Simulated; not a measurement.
# The cluster GaH₃O₃: single points with varied inputs

Aim: run the cluster GaH₃O₃ under a spread of inputs, and see what each costs and gives.

Computed with an electronic-structure code, Gaussian basis. Level: the settings change from run to run.

**1. The relaxed structure**

The structure was relaxed beforehand with PBE-D4/def2-SVP.

7 atoms, charge 0, spin multiplicity 1.

Atoms are counted from 1 here; the program's logs count them from 0.

Bond lengths: Ga1–O2 1.790 Å, Ga1–O3 1.796 Å, Ga1–O4 1.805 Å, O2–H6 0.975 Å, O3–H5 0.974 Å, O4–H7 0.974 Å. Angles: O2–Ga1–O3 116.4°, O2–Ga1–O4 117.9°, O3–Ga1–O4 125.8°, Ga1–O2–H6 110.0°, Ga1–O3–H5 112.1°, Ga1–O4–H7 112.5°.

Coordinates:

```mol
GaH3O3
  3D, bonds by distance, orders not assigned

  7  6  0  0  0  0  0  0  0  0999 V2000
    0.0643   -0.0554   -0.2084 Ga  0  0
    0.1267    0.4335   -1.9288 O   0  0
    0.7850   -1.6504    0.1951 O   0  0
   -0.7071    1.0798    0.9633 O   0  0
    0.7165   -1.8534    1.1455 H   0  0
   -0.2877    1.3089   -2.0422 H   0  0
   -0.6977    0.7371    1.8755 H   0  0
  1  2  8  0
  1  3  8  0
  1  4  8  0
  2  6  8  0
  3  5  8  0
  4  7  8  0
M  END
```

**2. rPW86-PBE/6-31G***

File in.yaml:

```yaml
crystal:
  periodic: [false, false, false]
  atoms:
    - {symbol: Ga, position_ang: [0.064318, -0.055423, -0.208413]}
    - {symbol: O, position_ang: [0.126717, 0.433451, -1.928757]}
    - {symbol: O, position_ang: [0.784989, -1.650413, 0.195140]}
    - {symbol: O, position_ang: [-0.707122, 1.079801, 0.963257]}
    - {symbol: H, position_ang: [0.716505, -1.853421, 1.145461]}
    - {symbol: H, position_ang: [-0.287725, 1.308864, -2.042159]}
    - {symbol: H, position_ang: [-0.697671, 0.737142, 1.875471]}
basis:
  gaussian: {orbitals: "6-31G*"}
hamiltonian: {xc: {name: rPW86-PBE}}
scf: {omitted_lower_state_checks: [starts]}
```

Launch:

```bash
> dft run in.yaml --threads 4 --pin off --events-out ev --progress --plain --max-ram 3916MiB
```

Standard output:

```text
Functional definition: rPW86-PBE
  name "rPW86-PBE"
  cite "Murray, Lee & Langreth, J. Chem. Theory Comput. 5, 2754 (2009) doi:10.1021/ct900365q"
  cite "Perdew, Burke & Ernzerhof, Phys. Rev. Lett. 77, 3865 (1996) doi:10.1103/PhysRevLett.77.3865"
  parent pbe
  exchange = rpw86_x
  correlation = pbe_c
these checks for a lower state are left out or cut short: starts
937 factors; their error is unknown
mean field evaluation 1: about -58575.7680 eV, gradient 1.1e2 eV
mean field evaluation 2: about -58486.3355 eV, gradient 2.3e2 eV
mean field evaluation 4: about -58593.1537 eV, gradient 3.1e1 eV
mean field evaluation 8: about -58594.8958 eV, gradient 7.0e-2 eV
mean field evaluation 16: about -58594.8684 eV, gradient 3.0e-5 eV
mean field -58594.86837590 eV, -2153.3216957860 hartree, gradient 3.0e-5 eV, S^2 0.000000; 0 other end points of the search recorded, 0 dependent functions left out
reference -58594.86850000 eV, -2153.3217003468 hartree; 29, 29 occupied and 57, 57 virtual orbitals, 937 factors
Total energy: -58594.86850000 eV, -2153.3217003468 hartree
Checks for a lower state left out: starts
```

Run time: 1.3 s. Hardware: 4 threads of Arm Neoverse V1, shared host.

**3. revPBE0/def2-mTZVP**

Options: unrestricted orbitals, D3(BJ) dispersion.

in.yaml, as its differences from that of step 2:

```diff
@@ -11,4 +11,5 @@
 basis:
-  gaussian: {orbitals: "6-31G*"}
-hamiltonian: {xc: {name: rPW86-PBE}}
+  gaussian: {orbitals: def2-mTZVP}
+magnetization: {spin_polarized: true, initial_magnetization: 0}
+hamiltonian: {xc: {name: revPBE0}, dispersion: d3bj}
 scf: {omitted_lower_state_checks: [starts]}
```

The command is unchanged.

Standard output:

```text
Functional definition: revPBE0
  name "revPBE0"
  cite "Zhang & Yang, Phys. Rev. Lett. 80, 890 (1998) doi:10.1103/PhysRevLett.80.890"
  cite "Adamo & Barone, J. Chem. Phys. 110, 6158 (1999) doi:10.1063/1.478522"
  cite "Perdew, Burke & Ernzerhof, Phys. Rev. Lett. 77, 3865 (1996) doi:10.1103/PhysRevLett.77.3865"
  parameter a = 0.25
  parameter kappa = 1.245
  parameter beta = 0.06672455060314922
  exchange = (1 - a)*pbe_x(kappa = kappa, mu = beta*pi^2/3) + a*exact_x
  correlation = pbe_c(beta = beta)
these checks for a lower state are left out or cut short: starts
1002 factors; their error is unknown
mean field evaluation 1: about -58551.2054 eV, gradient 6.7e1 eV
mean field evaluation 2: about -58518.9060 eV, gradient 1.2e2 eV
mean field evaluation 4: about -58565.2045 eV, gradient 6.0e0 eV
mean field evaluation 8: about -58565.5383 eV, gradient 1.3e-1 eV
mean field -58565.53838972 eV, -2152.2438386746 hartree, gradient 2.9e-5 eV, S^2 0.000000; 0 other end points of the search recorded, 0 dependent functions left out
reference -58565.53842403 eV, -2152.2438399355 hartree; 29, 29 occupied and 88, 88 virtual orbitals, 1002 factors
Total energy: -58565.72851488 eV, -2152.2508256453 hartree
Checks for a lower state left out: starts
```

Run time: 1.7 s. Hardware: 4 threads of Arm Neoverse V1, shared host.

⟨S²⟩ 0.000.

**4. PBE0/STO-3G**


File in.yaml:

```yaml
crystal:
  periodic: [false, false, false]
  atoms:
    - {symbol: Ga, position_ang: [0.014999, -0.075536, -0.201321]}
    - {symbol: O, position_ang: [0.115754, 0.496979, -1.867251]}
    - {symbol: O, position_ang: [0.755655, -1.656143, 0.082327]}
    - {symbol: O, position_ang: [-0.735547, 1.076842, 0.924470]}
    - {symbol: H, position_ang: [0.677267, -1.827863, 1.161009]}
    - {symbol: H, position_ang: [-0.225970, 1.340183, -2.146506]}
    - {symbol: H, position_ang: [-0.661587, 0.737948, 1.899289]}
basis:
  gaussian: {orbitals: STO-3G, point_charges: [{charge: 1.00, position_ang: [4.926, -0.018, -0.255]}]}
total_charge: -1
magnetization: {spin_polarized: true, initial_magnetization: 1}
hamiltonian: {xc: {name: PBE0}}
scf: {omitted_lower_state_checks: [starts]}
output: {forces: true}
```

Same command.

Standard output:

```text
Functional definition: PBE0
  name "PBE0"
  cite "Adamo & Barone, J. Chem. Phys. 110, 6158 (1999) doi:10.1063/1.478522"
  cite "Perdew, Burke & Ernzerhof, Phys. Rev. Lett. 77, 3865 (1996) doi:10.1103/PhysRevLett.77.3865"
  parent pbe
  parameter a = 0.25
  parameter kappa = 0.804
  parameter beta = 0.06672455060314922
  exchange = (1 - a)*pbe_x(kappa = kappa, mu = beta*pi^2/3) + a*exact_x
  correlation = pbe_c(beta = beta)
these checks for a lower state are left out or cut short: starts
443 factors; integrals over basis functions are off by at most 6.4e-5 eV
mean field evaluation 1: about -56912.6809 eV, gradient 3.7e2 eV
mean field evaluation 2: about -57637.2432 eV, gradient 8.9e1 eV
mean field evaluation 4: about -57638.4564 eV, gradient 1.2e2 eV
mean field evaluation 8: about -57847.7870 eV, gradient 2.2e1 eV
mean field evaluation 16: about -57852.6136 eV, gradient 3.9e-2 eV
mean field evaluation 32: about -57853.2225 eV, gradient 3.5e-4 eV
mean field -57853.22245824 eV, -2126.0667110176 hartree, gradient 2.0e-5 eV, S^2 0.960427; 0 other end points of the search recorded, 0 dependent functions left out
the calculation of the forces begins
reference -57853.22247457 eV, -2126.0667116179 hartree; 30, 29 occupied and 6, 7 virtual orbitals, 443 factors
Total energy: -57853.22247457 eV, -2126.0667116179 hartree
Atom 0 at     0.014999    -0.075536    -0.201321 Å, force     0.340054     0.445407     0.497466 eV/Å
Atom 1 at     0.115754     0.496979    -1.867251 Å, force     1.926916    -3.979069     0.643836 eV/Å
Atom 2 at     0.755655    -1.656143     0.082327 Å, force     0.085749    -0.596287     2.358650 eV/Å
Atom 3 at    -0.735547     1.076842     0.924470 Å, force    -0.266990     0.403203     0.519403 eV/Å
Atom 4 at     0.677267    -1.827863     1.161009 Å, force     0.025955     0.689205    -2.957560 eV/Å
Atom 5 at    -0.225970     1.340183    -2.146506 Å, force    -1.625130     3.148229     0.014743 eV/Å
Atom 6 at    -0.661587     0.737948     1.899289 Å, force     0.131643    -0.067336    -1.046433 eV/Å
Dipole moment:    -0.147204     0.133187     0.278759 e Å
Checks for a lower state left out: starts
```

It took 1.2 s on 4 threads of Arm Neoverse V1, shared host.

Largest force 4.468 eV/Å, ⟨S²⟩ 0.960. The spin excess of 0.21 shows a contaminated determinant.

**5. BLYP/def2-SVPD**

Set apart from the defaults: a grid of angular degree 23, D4 dispersion.

File in.yaml:

```yaml
crystal:
  periodic: [false, false, false]
  atoms:
    - {symbol: Ga, position_ang: [0.064318, -0.055423, -0.208413]}
    - {symbol: O, position_ang: [0.126717, 0.433451, -1.928757]}
    - {symbol: O, position_ang: [0.784989, -1.650413, 0.195140]}
    - {symbol: O, position_ang: [-0.707122, 1.079801, 0.963257]}
    - {symbol: H, position_ang: [0.716505, -1.853421, 1.145461]}
    - {symbol: H, position_ang: [-0.287725, 1.308864, -2.042159]}
    - {symbol: H, position_ang: [-0.697671, 0.737142, 1.875471]}
basis:
  gaussian: {orbitals: def2-SVPD, final_grid: {core_spheres: 8, valence_spheres: 7, degree: 23}}
hamiltonian: {xc: {name: BLYP}, dispersion: d4}
output: {forces: true}
```

Same command.

Standard output:

```text
Functional definition: BLYP
  name "BLYP"
  cite "Becke, Phys. Rev. A 38, 3098 (1988) doi:10.1103/PhysRevA.38.3098"
  cite "Lee, Yang & Parr, Phys. Rev. B 37, 785 (1988) doi:10.1103/PhysRevB.37.785"
  parameter beta = 0.0042
  parameter a = 0.04918
  parameter b = 0.132
  parameter c = 0.2533
  parameter d = 0.349
  exchange = b88_x(beta = beta)
  correlation = lyp_c(a = a, b = b, c = c, d = d)
1162 factors; their error is unknown
mean field evaluation 1: about -58537.7690 eV, gradient 1.2e2 eV
mean field evaluation 2: about -58390.7228 eV, gradient 2.7e2 eV
mean field evaluation 4: about -58557.5675 eV, gradient 4.1e1 eV
mean field evaluation 8: about -58560.5728 eV, gradient 3.0e-1 eV
mean field evaluation 16: about -58560.5276 eV, gradient 7.0e-5 eV
mean field -58560.52755334 eV, -2152.0596938341 hartree, gradient 7.0e-5 eV, S^2 0.000000; 0 other end points of the search recorded, 0 dependent functions left out
the calculation of the forces begins
reference -58560.52786940 eV, -2152.0597054489 hartree; 29, 29 occupied and 102, 102 virtual orbitals, 1162 factors
Total energy: -58560.76411199 eV, -2152.0683872042 hartree
Atom 0 at     0.064318    -0.055423    -0.208413 Å, force     0.042208    -0.040816    -0.121649 eV/Å
Atom 1 at     0.126717     0.433451    -1.928757 Å, force    -0.031278     0.158412    -0.268153 eV/Å
Atom 2 at     0.784989    -1.650413     0.195140 Å, force     0.104556    -0.268229     0.159885 eV/Å
Atom 3 at    -0.707122     1.079801     0.963257 Å, force    -0.123127     0.143013     0.295463 eV/Å
Atom 4 at     0.716505    -1.853421     1.145461 Å, force     0.058624    -0.120285     0.007047 eV/Å
Atom 5 at    -0.287725     1.308864    -2.042159 Å, force     0.012714     0.022631    -0.135172 eV/Å
Atom 6 at    -0.697671     0.737142     1.875471 Å, force    -0.063698     0.105275     0.062579 eV/Å
Dipole moment:    -0.132234     0.077831     0.527854 e Å
```

Run time: 0.85 s. Hardware: 4 threads of Arm Neoverse V1, shared host.

Largest force 0.351 eV/Å, dipole 2.64 D.

**6. The runs in one table**

```tsv
level	charge	multiplicity	geometry	functions	energy (eV)	time
rPW86-PBE/6-31G*	0	1	relaxed	86	-58594.869	1.3 s
revPBE0/def2-mTZVP	0	1	relaxed	117	-58565.729	1.7 s
PBE0/STO-3G	-1	2	shaken, point charge	36	-57853.222	1.2 s
BLYP/def2-SVPD	0	1	relaxed	131	-58560.764	0.85 s
```

**7. What came out**

```
                                         quantity                      value
                                             runs                          4
                                         quickest     BLYP/def2-SVPD, 0.85 s
                                          slowest  revPBE0/def2-mTZVP, 1.7 s
spread of total energies, same state and geometry                    34.1 eV
```

In words: Run time spans a factor of 2, from BLYP/def2-SVPD to revPBE0/def2-mTZVP. The jobs differ in tasks and options as well as level. Total energies at one charge and spin differ by 34 eV between levels, so only differences within one level mean anything. At the PBE-D4/def2-SVP geometry and in the same state, the sound runs without point charges leave forces up to 0.35 eV/Å (BLYP/def2-SVPD).
